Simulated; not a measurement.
**ScCu2: guest atoms put in**

The task, for ScCu2: relax the crystal and test it as a host for H.

Method: DFT r2SCAN, scalar-relativistic, plane waves, PAW.

2 further runs of the same task are left out: 2 that didn't finish.

### Step 1. Starting point

Symmetry: I4/mmm, No. 139, tetragonal system. Conventional cell: a = 3.276 Å, b = 3.276 Å, c = 8.326 Å, α = 90.00°, β = 90.00°, γ = 90.00°. Around Sc (site symmetry 4/mmm) lie 10 Cu at 2.72 to 2.73 Å. Around Cu (site symmetry 4mm) lie 5 Cu at 2.64 to 2.89 Å and 5 Sc at 2.72 to 2.73 Å.

As a file:

```xyz
3
Lattice="-1.6379 1.6379 4.1629 1.6379 -1.6379 4.1629 1.6379 1.6379 -4.1629" Properties=species:S:1:pos:R:3 pbc="T T T"
Sc    0.0000    0.0000    0.0000
Cu    0.0000    0.0000    5.6103
Cu    0.0000    0.0000    2.7155
```

The structure comes from the Materials Project (structure only).

### Step 2. Quick check of gap, pressure and forces

Contents of input.yaml:

```yaml
crystal:
  lattice:
    - [-1.6379322465, 1.6379322465, 4.1629146676]
    - [1.6379322465, -1.6379322465, 4.1629146676]
    - [1.6379322465, 1.6379322465, -4.1629146676]
  atoms:
    - { symbol: Sc, position: [0.0, 0.0, 0.0] }
    - { symbol: Cu, position: [0.67384456, 0.67384456, 0.0] }
    - { symbol: Cu, position: [0.32615544, 0.32615544, 0.0] }
basis:
  ecutwfc: 500
kpoints:
  mp_grid: { grid: [8, 8, 8] }
hamiltonian:
  xc: r2scan
scf:
  occupations: { method: gaussian, width: 0.1 }
output:
  forces: true
  stress: true
  eigenvalues: true
```

The run is started by

```sh
$ dft run input.yaml --threads 2 --pin off --max-ram 5120MiB --backend cpu --events-out ev --progress --plain --runs-dir out
```

Standard output (excerpt; [...] marks lines left out):

```text
Warning: RAYON_NUM_THREADS=2 ignored (pool sized by the plan → 2); use --threads N
[...]
Pseudopotentials: kind: paw
Pseudopotential: Sc, paw, valence charge 11, recommended cutoff 500 eV (meta_gga), Sc.paw
Pseudopotential: Cu, paw, valence charge 19, recommended cutoff 500 eV (meta_gga), Cu.paw
Functional definition: r2SCAN
[...]
Crystal: 3 atoms, lattice volume = 44.673 Å³
Basis set: ecut = 500 eV, 1111 PW (Γ), FFT grids on a1+a3, a2+a3, a3, exchange–correlation on 96×96×144 points (64 copies of the dense FFT grid, shifted against one another)
Bands: 30, of which v1, the nominal top of the filled ones, is band 25 counted from 1 (24 counted from 0)
Symmetry: 16 space group operations
[...]
SCF iter   9: F=-15403.836569 eV  HF=-15403.836569 eV  |F-HF|=3.95e-9  |Δ(HF+E_count)|=   1.81e-7  Δρ=7.93e-6  dr2=3.07e-8  dr2_τ=5.98e-10  ethr=2.04e-10  ⟨swp⟩=8.1  Hψ=7155  notcnv=0
[...]
SCF converged after 9 iterations
Free energy (F): -15403.836569 eV
[...]
E sigma→0 (E₀):  -15403.834109 eV
Entropy (-TS):   -0.004919 eV (-1.640 meV/atom)
Fermi energy:    14.026855 eV
[...]
--- Forces (eV/Å), atoms counted from 1 ---
  atom   1  Sc     0.00000000     0.00000000    -0.00000000
  atom   2  Cu    -0.00000000     0.00000000     0.04695447
  atom   3  Cu     0.00000000     0.00000000    -0.04695447
[...]
--- Stress (GPa, compression-positive) ---
       -0.272312       0.000000      -0.000000
        0.000000      -0.272312      -0.000000
       -0.000000      -0.000000      -0.900777
  P = ⅓ Tr σ = -0.4818 GPa (-4.818 kbar)
--- Band table (eV; the first three rows and the last of 59) ---
[...]
```

Run time: 9.3 s. Hardware: 2 threads of Arm Neoverse N1, shared host; peak memory 0.47 GiB.

From the probe: pressure -0.5 GPa, largest force 0.05 eV/Å, gap on this mesh none (metal). The gap decides the next run's mesh: 16×16×16 points.

### Step 3. Full relaxation

Changes to input.yaml since step 2:

```diff
@@ -12,3 +12,3 @@
 kpoints:
-  mp_grid: { grid: [8, 8, 8] }
+  mp_grid: { grid: [16, 16, 16] }
 hamiltonian:
@@ -21 +21,6 @@
   eigenvalues: true
+relax:
+  adjacent_minimum: "off"
+  f_tol: 0.02
+  max_steps: 70
+  cell: { stress_tol: 0.1 }
```

The run is started by

```sh
$ dft run input.yaml --threads 2 --pin off --max-ram 5120MiB --backend cpu --events-out ev --progress --plain --runs-dir out
```

Standard output:

```text
Warning: RAYON_NUM_THREADS=2 ignored (pool sized by the plan → 2); use --threads N
basis.fft_grid_basis auto: the FFT boxes are laid along the combinations [[1, 0, 1], [0, 1, 1], [0, 0, 1]] of the cell's own vectors, 3.276, 3.276 and 4.764 Å long. The dense box has 24×24×36 points. Along the cell's own vectors, as sized, it would have 36×36×36, 2.25 times as many. Of the 16 symmetry operations that the crystal satisfies within crystal.symmetry.tolerance (time reversal apart; of a slab, those that keep its plane) the dense box along the cell's own vectors carries 16, and the one as laid loses 12 of those. basis.fft_grid_basis: typed keeps the cell's own vectors: state it where this run's energies or levels are differenced outside the engine with another run's, or held beside a run that keeps those vectors.
Engine: dft, aarch64-unknown-linux-gnu
[... 4 set-up lines as earlier in the session ...]
  parameter k0 = 0.174
  parameter k1 = 0.065
  parameter a1 = 4.9479
  exchange = r2scan_x(k0 = k0, k1 = k1, a1 = a1)
  correlation = r2scan_c
Crystal: 3 atoms, lattice volume = 44.673 Å³
Basis set: ecut = 500 eV, 1111 PW (Γ), FFT grids on a1+a3, a2+a3, a3, exchange–correlation on 96×96×144 points (64 copies of the dense FFT grid, shifted against one another)
Bands: 30, of which v1, the nominal top of the filled ones, is band 25 counted from 1 (24 counted from 0)
[... 1 set-up line as earlier in the session ...]
Space group: I4/mmm (ITA 139), of the structure as read, at distance tolerance 3.5e-5 Å
k-points: 349 of 4096
Non-local potential: Sc, projectors of the file, l = 0: 3, l = 1: 2, l = 2: 3, l = 3: 1
Non-local potential: Cu, projectors of the file, l = 0: 3, l = 1: 2, l = 2: 3, l = 3: 1
PAW form: soft (Blöchl's): semilocal exchange-correlation on the pseudo side does not see the compensation charge
PAW frozen core: Sc, regenerated for the run's functional (the file was generated under x = pbe(κ = 0.804, μ = 0.2195149727645171), c = pbe(β = 0.06672455060314922))
PAW frozen core: Cu, regenerated for the run's functional (the file was generated under x = pbe(κ = 0.804, μ = 0.2195149727645171), c = pbe(β = 0.06672455060314922))
PAW one-centre angular grid: Sc, 590 points (default); XC on 160 Gauss nodes
PAW one-centre angular grid: Cu, 590 points (default); XC on 160 Gauss nodes
Initial density: superposition of atomic densities (neutral atoms: chi_scale 0, normalization atom), corrected by the library's trained network
Initial wavefunctions: pseudopotential atomic-orbital guess
Functional: x = r2scan, c = r2scan; τ floored in thin density (d = 2e-4 eV/Å³)
SCF iter   1: F=—  HF=-15403.880250 eV  |F-HF|=—  |Δ(HF+E_count)|=         —  Δρ=4.13e-2  dr2=6.45e-1  dr2_τ=7.60e-3  ethr=1.77e-3  ⟨swp⟩=3.3  Hψ=33738  notcnv=0
preconditioner: auto → Kerker (q_TF=auto, 2.771 Å⁻¹)  [metal: Δε(μ)=0.005 eV  Ē_g=11.337 eV  σ=0.100 eV  W_gap=0.03  n_scr=14 (ndim 8)  ℏωp=30.9 eV  f_vac=0.000  D(μ)=0.93/eV (n_scr^D=2)]
SCF iter   2: F=—  HF=-15403.885279 eV  |F-HF|=—  |Δ(HF+E_count)|=   5.03e-3  Δρ=2.68e-2  dr2=1.51e-1  dr2_τ=5.31e-3  ethr=1.32e-3  ⟨swp⟩=2.0  Hψ=18865  notcnv=0  defer=349
SCF iter   3: F=—  HF=-15403.833266 eV  |F-HF|=—  |Δ(HF+E_count)|=   5.20e-2  Δρ=9.76e-3  dr2=5.73e-2  dr2_τ=1.54e-4  ethr=3.09e-4  ⟨swp⟩=2.4  Hψ=17819  notcnv=0  defer=349
SCF iter   4: F=—  HF=-15403.823432 eV  |F-HF|=—  |Δ(HF+E_count)|=   9.83e-3  Δρ=2.14e-3  dr2=1.61e-3  dr2_τ=1.31e-4  ethr=1.17e-4  ⟨swp⟩=1.5  Hψ=13492  notcnv=0  defer=349
SCF iter   5: F=—  HF=-15403.824801 eV  |F-HF|=—  |Δ(HF+E_count)|=   1.37e-3  Δρ=9.13e-4  dr2=7.81e-4  dr2_τ=4.97e-6  ethr=3.28e-6  ⟨swp⟩=2.0  Hψ=14304  notcnv=0  defer=349
SCF iter   6: F=—  HF=-15403.824840 eV  |F-HF|=—  |Δ(HF+E_count)|=   3.95e-5  Δρ=4.56e-4  dr2=9.54e-5  dr2_τ=3.71e-7  ethr=1.59e-6  ⟨swp⟩=2.4  Hψ=14954  notcnv=0  defer=349
SCF iter   7: F=—  HF=-15403.824849 eV  |F-HF|=—  |Δ(HF+E_count)|=   9.33e-6  Δρ=2.89e-4  dr2=4.92e-5  dr2_τ=3.47e-7  ethr=1.95e-7  ⟨swp⟩=1.0  Hψ=10121  notcnv=0  defer=349
SCF iter   8: F=—  HF=-15403.824846 eV  |F-HF|=—  |Δ(HF+E_count)|=   3.20e-6  Δρ=2.39e-5  dr2=2.76e-7  dr2_τ=6.53e-9  ethr=1.00e-7  ⟨swp⟩=1.9  Hψ=11110  notcnv=0  defer=349
SCF iter   9: F=-15403.824846 eV  HF=-15403.824846 eV  |F-HF|=1.28e-8  |Δ(HF+E_count)|=   2.11e-7  Δρ=8.86e-6  dr2=4.23e-8  dr2_τ=7.39e-10  ethr=2.04e-10  ⟨swp⟩=8.1  Hψ=42343  notcnv=0
SCF 1 converged in 9 iterations: F = -15403.824846 eV  dr2 = 4.23e-8
relax step   1: F+E_penalty+E_count = -15403.82484640 eV  Δ(F+E_penalty+E_count) = +0.000e0 eV  max|allowed force component| = 3.353e-2 eV/Å  Δτ_max = 0.0000 Å  P = -0.438 GPa  Ω = 44.673 Å³  (9 SCF iters, dr2 threshold 1.00e-7 eV, accepted)
Crystal: 3 atoms, lattice volume = 44.507 Å³
Initial density: handed on by an earlier stage of this run
Initial wavefunctions: those handed on with the density
iter 1 solved again at ethr=2.81e-6 eV; its pass at ethr=3.10e-3 eV (dr2=1.37e-3 eV) is discarded
SCF iter   1: F=—  HF=-15403.824444 eV  |F-HF|=—  |Δ(HF+E_count)|=         —  Δρ=1.99e-3  dr2=1.36e-3  dr2_τ=8.16e-4  ethr=2.81e-6  ⟨swp⟩=1.0  Hψ=35381  notcnv=0
preconditioner: auto → Kerker (q_TF=auto, 2.772 Å⁻¹)  [metal: Δε(μ)=0.007 eV  Ē_g=11.011 eV  σ=0.100 eV  W_gap=0.04  n_scr=14 (ndim 8)  ℏωp=31.0 eV  f_vac=0.000  D(μ)=0.96/eV (n_scr^D=2)]
SCF iter   2: F=—  HF=-15403.825473 eV  |F-HF|=—  |Δ(HF+E_count)|=   1.03e-3  Δρ=1.71e-3  dr2=6.38e-4  dr2_τ=1.22e-5  ethr=2.77e-6  ⟨swp⟩=2.1  Hψ=15349  notcnv=0
SCF iter   3: F=—  HF=-15403.825297 eV  |F-HF|=—  |Δ(HF+E_count)|=   1.76e-4  Δρ=2.52e-4  dr2=4.45e-5  dr2_τ=1.96e-7  ethr=1.30e-6  ⟨swp⟩=2.0  Hψ=14366  notcnv=0
SCF iter   4: F=—  HF=-15403.825291 eV  |F-HF|=—  |Δ(HF+E_count)|=   6.31e-6  Δρ=1.19e-4  dr2=4.09e-6  dr2_τ=2.17e-7  ethr=9.08e-8  ⟨swp⟩=2.0  Hψ=14700  notcnv=0
SCF iter   5: F=—  HF=-15403.825295 eV  |F-HF|=—  |Δ(HF+E_count)|=   3.92e-6  Δρ=1.35e-4  dr2=3.99e-6  dr2_τ=3.23e-8  ethr=8.34e-9  ⟨swp⟩=2.4  Hψ=17855  notcnv=0
SCF iter   6: F=—  HF=-15403.825295 eV  |F-HF|=—  |Δ(HF+E_count)|=   3.35e-7  Δρ=5.46e-5  dr2=9.25e-7  dr2_τ=8.71e-9  ethr=8.15e-9  ⟨swp⟩=2.2  Hψ=14889  notcnv=0
SCF iter   7: F=-15403.825295 eV  HF=-15403.825295 eV  |F-HF|=1.29e-7  |Δ(HF+E_count)|=   1.03e-7  Δρ=1.86e-5  dr2=1.99e-7  dr2_τ=1.48e-9  ethr=6.12e-10  ⟨swp⟩=4.0  Hψ=33269  notcnv=0
SCF 2 converged in 7 iterations: F = -15403.825295 eV  dr2 = 1.99e-7
relax step   2: F+E_penalty+E_count = -15403.82529461 eV  Δ(F+E_penalty+E_count) = -4.482e-4 eV  max|allowed force component| = 2.197e-2 eV/Å  Δτ_max = 0.0017 Å  P = -0.020 GPa  Ω = 44.507 Å³  energy of the carried Pulay correction = +1.090e-4 eV  (7 SCF iters, dr2 threshold 3.00e-7 eV, accepted)
Crystal: 3 atoms, lattice volume = 44.486 Å³
iter 1 solved again at ethr=7.70e-8 eV; its pass at ethr=3.10e-3 eV (dr2=3.77e-5 eV) is discarded
SCF iter   1: F=—  HF=-15403.824661 eV  |F-HF|=—  |Δ(HF+E_count)|=         —  Δρ=4.71e-4  dr2=3.83e-5  dr2_τ=8.44e-4  ethr=7.70e-8  ⟨swp⟩=2.4  Hψ=42660  notcnv=0
preconditioner: auto → Kerker (q_TF=auto, 2.773 Å⁻¹)  [metal: Δε(μ)=0.008 eV  Ē_g=11.024 eV  σ=0.100 eV  W_gap=0.05  n_scr=14 (ndim 8)  ℏωp=31.0 eV  f_vac=0.000  D(μ)=0.96/eV (n_scr^D=2)]
SCF iter   2: F=—  HF=-15403.825393 eV  |F-HF|=—  |Δ(HF+E_count)|=   7.32e-4  Δρ=2.74e-4  dr2=2.54e-5  dr2_τ=8.50e-7  ethr=7.70e-8  ⟨swp⟩=2.0  Hψ=19056  notcnv=0
SCF iter   3: F=—  HF=-15403.825387 eV  |F-HF|=—  |Δ(HF+E_count)|=   6.42e-6  Δρ=2.04e-4  dr2=1.38e-5  dr2_τ=1.00e-7  ethr=5.18e-8  ⟨swp⟩=2.0  Hψ=14392  notcnv=0
SCF iter   4: F=—  HF=-15403.825386 eV  |F-HF|=—  |Δ(HF+E_count)|=   8.52e-7  Δρ=1.38e-4  dr2=5.92e-6  dr2_τ=9.33e-8  ethr=2.82e-8  ⟨swp⟩=2.0  Hψ=14483  notcnv=0
SCF iter   5: F=—  HF=-15403.825385 eV  |F-HF|=—  |Δ(HF+E_count)|=   2.88e-7  Δρ=6.19e-5  dr2=1.25e-6  dr2_τ=1.05e-8  ethr=1.21e-8  ⟨swp⟩=2.0  Hψ=18141  notcnv=0
SCF iter   6: F=—  HF=-15403.825385 eV  |F-HF|=—  |Δ(HF+E_count)|=   5.24e-8  Δρ=1.15e-5  dr2=5.44e-8  dr2_τ=7.00e-10  ethr=2.55e-9  ⟨swp⟩=2.1  Hψ=14438  notcnv=0
SCF iter   7: F=-15403.825385 eV  HF=-15403.825385 eV  |F-HF|=8.42e-10  |Δ(HF+E_count)|=   1.45e-8  Δρ=1.86e-6  dr2=2.24e-9  dr2_τ=3.94e-11  ethr=6.16e-11  ⟨swp⟩=4.0  Hψ=33750  notcnv=0
SCF 3 converged in 7 iterations: F = -15403.825385 eV  dr2 = 2.24e-9
relax step   3: F+E_penalty+E_count = -15403.82538536 eV  Δ(F+E_penalty+E_count) = -9.075e-5 eV  max|allowed force component| = 8.387e-3 eV/Å  Δτ_max = 0.0025 Å  P = +0.028 GPa  Ω = 44.486 Å³  energy of the carried Pulay correction = +1.224e-4 eV  (7 SCF iters, dr2 threshold 3.02e-8 eV, accepted)
Initial wavefunctions: pseudopotential atomic-orbital guess (no wavefunctions were taken with the density)
iter 1 solved again at ethr=3.05e-9 eV; its pass at ethr=3.10e-3 eV (dr2=1.50e-6 eV) is discarded
SCF iter   1: F=—  HF=-15403.825269 eV  |F-HF|=—  |Δ(HF+E_count)|=         —  Δρ=1.14e-5  dr2=1.42e-8  dr2_τ=4.32e-8  ethr=3.05e-9  ⟨swp⟩=4.1  Hψ=68897  notcnv=0
SCF iter   2: F=—  HF=-15403.825269 eV  |F-HF|=—  |Δ(HF+E_count)|=   8.42e-9  Δρ=1.21e-5  dr2=3.37e-8  dr2_τ=2.54e-9  ethr=2.90e-11  ⟨swp⟩=2.1  Hψ=17192  notcnv=0
SCF iter   3: F=—  HF=-15403.825269 eV  |F-HF|=—  |Δ(HF+E_count)|=   6.75e-9  Δρ=7.88e-6  dr2=1.71e-8  dr2_τ=7.50e-10  ethr=2.90e-11  ⟨swp⟩=2.0  Hψ=19019  notcnv=0
SCF iter   4: F=—  HF=-15403.825269 eV  |F-HF|=—  |Δ(HF+E_count)|=   4.66e-9  Δρ=1.25e-6  dr2=5.98e-10  dr2_τ=9.52e-12  ethr=2.90e-11  ⟨swp⟩=2.0  Hψ=14500  notcnv=0
SCF iter   5: F=—  HF=-15403.825269 eV  |F-HF|=—  |Δ(HF+E_count)|=  4.91e-10  Δρ=8.36e-7  dr2=2.90e-10  dr2_τ=5.70e-12  ethr=1.22e-12  ⟨swp⟩=2.0  Hψ=14829  notcnv=0
SCF iter   6: F=-15403.825269 eV  HF=-15403.825269 eV  |F-HF|=0.00e0  |Δ(HF+E_count)|=  1.46e-11  Δρ=1.84e-7  dr2=1.69e-11  dr2_τ=4.15e-13  ethr=1.00e-12  ⟨swp⟩=2.4  Hψ=35565  notcnv=0
SCF 4 converged in 6 iterations: F = -15403.825269 eV  dr2 = 1.69e-11
relax step   4: F+E_penalty+E_count = -15403.82526851 eV  Δ(F+E_penalty+E_count) = +1.168e-4 eV  max|allowed force component| = 8.395e-3 eV/Å  Δτ_max = 0.0000 Å  P = +0.025 GPa  Ω = 44.486 Å³  stress off target by 6.28e-2 GPa  SCF on the basis re-selected at this cell (its energy is not comparable with the rows above)  (6 SCF iters)
basis re-selected at this cell: Δ(F+E_penalty+E_count) = +1.168e-4 eV, ΔP = -0.003 GPa vs the last step (what re-selecting the basis moved, of the pressure what is left beyond the Pulay correction that the steps carried, after the strain that the cell walked since its last selection, with what the two solves' SCF thresholds leave and, on support functions, any second-order correction that the steps lacked; it is no measure of the basis error at this ecutwfc). This SCF's stress stands 6.28e-2 GPa from its target on what of the cell is left free (relax.cell.stress_tol is 1.00e-1 GPa) and its largest allowed force component is 8.39e-3 eV/Å (relax.f_tol is 2.00e-2 eV/Å): within both
SCF converged after 6 iterations
Free energy (F): -15403.825269 eV
Harris-Foulkes:  -15403.825269 eV  (|F-HF|=0.00e0)
Internal energy: -15403.820474 eV  (E = F + TS)
E sigma→0 (E₀):  -15403.822871 eV
Entropy (-TS):   -0.004795 eV (-1.598 meV/atom)
Fermi energy:    14.148467 eV
--- Per-component energies (eV) ---
  E_band       = -1002.565750
  E_kinetic    = 861.970624
  E_local      = -9977.710850  (includes V_loc(G=0)·N_el)
  E_nonlocal   = 864.310451
  E_hartree    = 4354.147808
  E_xc         = -269.082429
  E_vxc        = -393.590811  (∫ρ·V_xc dr)
  E_paw        = -4314.754060  (= ΣΔE_a)
  E_vpaw       = -1093.745778  (= ΣTr[D̂ρ^β])
  E_aug_tail   = 0.000296  (compensation charges beyond the density's cutoff)
  E_vtau       = 27.904527  (kinetic-family band-sum trace: ∫τ·v_τ [+ j·A + Jᵃ·Aᵃ] dr)
  E_ewald      = -6921.861606
  E_core_change = -0.840708  (= ΣΔE_core)
  E_smearing   = -0.004795  (= −TS)
  E_closure    = 0.000000  (closes the sum)
  Σ components = -15403.825269   (vs F -15403.825269, Δ=0.00e0)
--- Forces (eV/Å), atoms counted from 1 ---
  atom   1  Sc    -0.00000000     0.00000000    -0.00000000
  atom   2  Cu     0.00000000     0.00000000     0.00839453
  atom   3  Cu     0.00000000    -0.00000000    -0.00839453
  max |Σ_I F_I| component: 2.78e-17 eV/Å
--- Stress (GPa, compression-positive) ---
        0.006001      -0.000000       0.000000
       -0.000000       0.006001      -0.000000
        0.000000       0.000000       0.062788
  P = ⅓ Tr σ = 0.0249 GPa (0.249 kbar)
--- Band table (eV; the first three rows and the last of 349) ---
  k-point 0: bands = ["-102.6157", "-102.6094", "-58.4500", "-58.4310", "-58.4247", "-58.4247", "-58.3983", "-58.3983", "-37.3048", "-14.9949", "-14.8567", "-14.8567", "5.9238", "10.0935", "10.3846", "10.5908", "10.6687", "10.9886", "11.0313", "11.0313", "11.1342", "11.1342", "11.7404", "13.2633", "15.1320", "16.1298", "16.1298", "16.6990", "17.7723", "21.3478"]
  k-point 1: bands = ["-102.6156", "-102.6095", "-58.4500", "-58.4326", "-58.4249", "-58.4222", "-58.3993", "-58.3983", "-37.3032", "-14.9930", "-14.8654", "-14.8642", "6.0519", "10.1053", "10.3935", "10.5619", "10.6687", "10.8960", "11.0169", "11.0321", "11.1471", "11.2322", "11.7217", "13.3344", "15.1771", "15.7988", "16.0167", "17.1801", "17.6607", "21.2990"]
  k-point 2: bands = ["-102.6152", "-102.6098", "-58.4500", "-58.4348", "-58.4255", "-58.4176", "-58.4022", "-58.3982", "-37.2987", "-14.9877", "-14.8894", "-14.8855", "6.4276", "10.1425", "10.4136", "10.4639", "10.7136", "10.7794", "10.9573", "11.0348", "11.1531", "11.3612", "11.6991", "13.5368", "15.3179", "15.4614", "15.6914", "17.3174", "17.9121", "21.2080"]
  k-point 348: bands = ["-102.6153", "-102.6097", "-58.4437", "-58.4374", "-58.4252", "-58.4252", "-58.3978", "-58.3978", "-37.3039", "-15.0113", "-14.8567", "-14.8567", "7.7372", "8.9830", "9.7423", "9.8934", "10.7739", "10.8394", "10.8394", "11.2612", "11.2612", "11.3476", "11.6282", "11.7588", "15.1878", "16.8735", "17.2535", "17.2535", "17.7606", "20.1396"]
--- Relaxed structure (3 steps of the walk, 3 accepted, 1 SCFs on fresh bases) ---
  F+E_penalty+E_count = -15403.82526851 eV   max|allowed force component| = 8.395e-3 eV/Å   (the final SCF, on the basis selected at the relaxed cell)
  cell:  # Å, volume = 44.4861 Å³
    - [-1.635525640137155, 1.635525640137155, 4.157667138921333]
    - [1.635525640137155, -1.635525640137155, 4.157667138921333]
    - [1.635525640137155, 1.635525640137155, -4.157667138921333]
  atoms:
    - { symbol: Sc, position: [-2.604430450914256e-20, -2.6044304509142545e-20, 4.715568402971164e-35] }
    - { symbol: Cu, position: [0.6743500301629799, 0.6743500301629799, 1.2394035367962058e-36] }
    - { symbol: Cu, position: [0.3256499698370203, 0.3256499698370203, -2.2491169720510186e-35] }
```

Run time: 3.2 min. Hardware: 2 threads of Arm Neoverse N1, shared host; peak memory 0.8 GiB.

The steps of the relaxation:

| step | energy from step 1 (eV/cell) | largest force component (eV/Å) | pressure (GPa) | volume (Å³) |
| --- | --- | --- | --- | --- |
| 1 | 0.0000 | 0.0335 | -0.44 | 44.67 |
| 2 | -0.0004 | 0.0220 | -0.02 | 44.51 |
| 3 | -0.0005 | 0.0084 | 0.03 | 44.49 |
| 4 | -0.0004 | 0.0084 | 0.02 | 44.49 |

Step 1 is the start. Step 4 repeats the geometry before it on a plane-wave basis chosen anew for that cell, so its energy need not be comparable with the rows above.

Lengths and angles in the start's conventional setting:

|  | before | after | change |
| --- | --- | --- | --- |
| a (Å) | 3.276 | 3.271 | -0.1 % |
| b (Å) | 3.276 | 3.271 | -0.1 % |
| c (Å) | 8.326 | 8.315 | -0.1 % |
| volume (Å³/atom) | 14.89 | 14.83 | -0.4 % |
| shortest distance (Å) | 2.641 | 2.633 | -0.3 % |
| space group (0.01 Å) | I4/mmm | I4/mmm | same |

The run keeps the 16 symmetry operations of the start, so it could not have lowered the symmetry.

### Step 4. Case: 2 H put on empty site 1 in one host cell


The cell holds 1 Sc, 2 Cu, 2 H: a = 4.758 Å, b = 4.758 Å, c = 4.758 Å, α = 139.79°, β = 139.79°, γ = 58.18°.

### Step 5. A first look at the start

Contents of input.yaml:

```yaml
crystal:
  lattice:
    - [-1.6355256401, 1.6355256401, 4.1576671389]
    - [1.6355256401, -1.6355256401, 4.1576671389]
    - [1.6355256401, 1.6355256401, -4.1576671389]
  atoms:
    - { symbol: Sc, position: [1.0, 1.0, 0.0] }
    - { symbol: Cu, position: [0.6743500302, 0.6743500302, 0.0] }
    - { symbol: Cu, position: [0.3256499698, 0.3256499698, 1.0] }
    - { symbol: H, position: [0.25, 0.75, 0.5] }
    - { symbol: H, position: [0.75, 0.25, 0.5] }
basis:
  ecutwfc: 500
kpoints:
  mp_grid: { grid: [8, 8, 8] }
hamiltonian:
  xc: r2scan
scf:
  occupations: { method: gaussian, width: 0.1 }
output:
  forces: true
  stress: true
  eigenvalues: true
```

The run is started by

```sh
$ dft run input.yaml --threads 2 --pin off --max-ram 5120MiB --backend cpu --events-out ev --progress --plain --runs-dir out
```

Standard output (excerpt; [...] marks lines left out):

```text
Warning: RAYON_NUM_THREADS=2 ignored (pool sized by the plan → 2); use --threads N
[...]
[... 3 set-up lines as earlier in the session ...]
Pseudopotential: H, paw, valence charge 1, recommended cutoff 500 eV (meta_gga), H.paw
[... 1 set-up line as earlier in the session ...]
[...]
Crystal: 5 atoms, lattice volume = 44.486 Å³
[...]
  atom   2  Cu     0.00000000    -0.00000000    -0.74787508
  atom   3  Cu    -0.00000000    -0.00000000     0.74787508
  atom   4  H      0.00000000    -0.00000000    -0.00000000
  atom   5  H     -0.00000000     0.00000000     0.00000000
[...]
--- Stress (GPa, compression-positive) ---
       21.899466      -0.000000       0.000000
       -0.000000      21.899466      -0.000000
        0.000000      -0.000000      17.312760
  P = ⅓ Tr σ = 20.3706 GPa (203.706 kbar)
--- Band table (eV; the first three rows and the last of 59) ---
[...]
```

Run time: 9.9 s. Hardware: 2 threads of Arm Neoverse N1, shared host; peak memory 0.48 GiB.

The probe gives pressure 20.4 GPa, largest force 0.75 eV/Å, gap on this mesh none (metal). With stress or forces this large, a rough relaxation on a coarse mesh goes ahead of the careful one.

### Step 6. Rough relaxation on the coarse mesh

Changes to input.yaml since step 5:

```diff
@@ -23 +23,6 @@
   eigenvalues: true
+relax:
+  adjacent_minimum: "off"
+  f_tol: 0.0325
+  max_steps: 70
+  cell: { stress_tol: 0.24 }
```

The run is started by

```sh
$ dft run input.yaml --threads 2 --pin off --max-ram 5120MiB --backend cpu --events-out ev --progress --plain --runs-dir out
```

Standard output (excerpt; [...] marks lines left out):

```text
Warning: RAYON_NUM_THREADS=2 ignored (pool sized by the plan → 2); use --threads N
[...]
[... 5 set-up lines as earlier in the session ...]
[...]
Crystal: 5 atoms, lattice volume = 44.486 Å³
[...]
relax step   5: F+E_penalty+E_count = -15434.68782958 eV  Δ(F+E_penalty+E_count) = -2.600e-2 eV  max|allowed force component| = 3.346e-1 eV/Å  Δτ_max = 0.0021 Å  P = -1.607 GPa  Ω = 51.091 Å³  energy of the carried Pulay correction = -4.979e-3 eV  (8 SCF iters, dr2 threshold 5.00e-7 eV, accepted)
[...]
SCF iter   1: F=—  HF=-15433.676428 eV  |F-HF|=—  |Δ(HF+E_count)|=         —  Δρ=3.30e-2  dr2=3.02e-1  dr2_τ=1.97e0  ethr=5.93e-4  ⟨swp⟩=1.1  Hψ=10377  notcnv=0
[...]
```

(Part 1 of 3 ends here.)
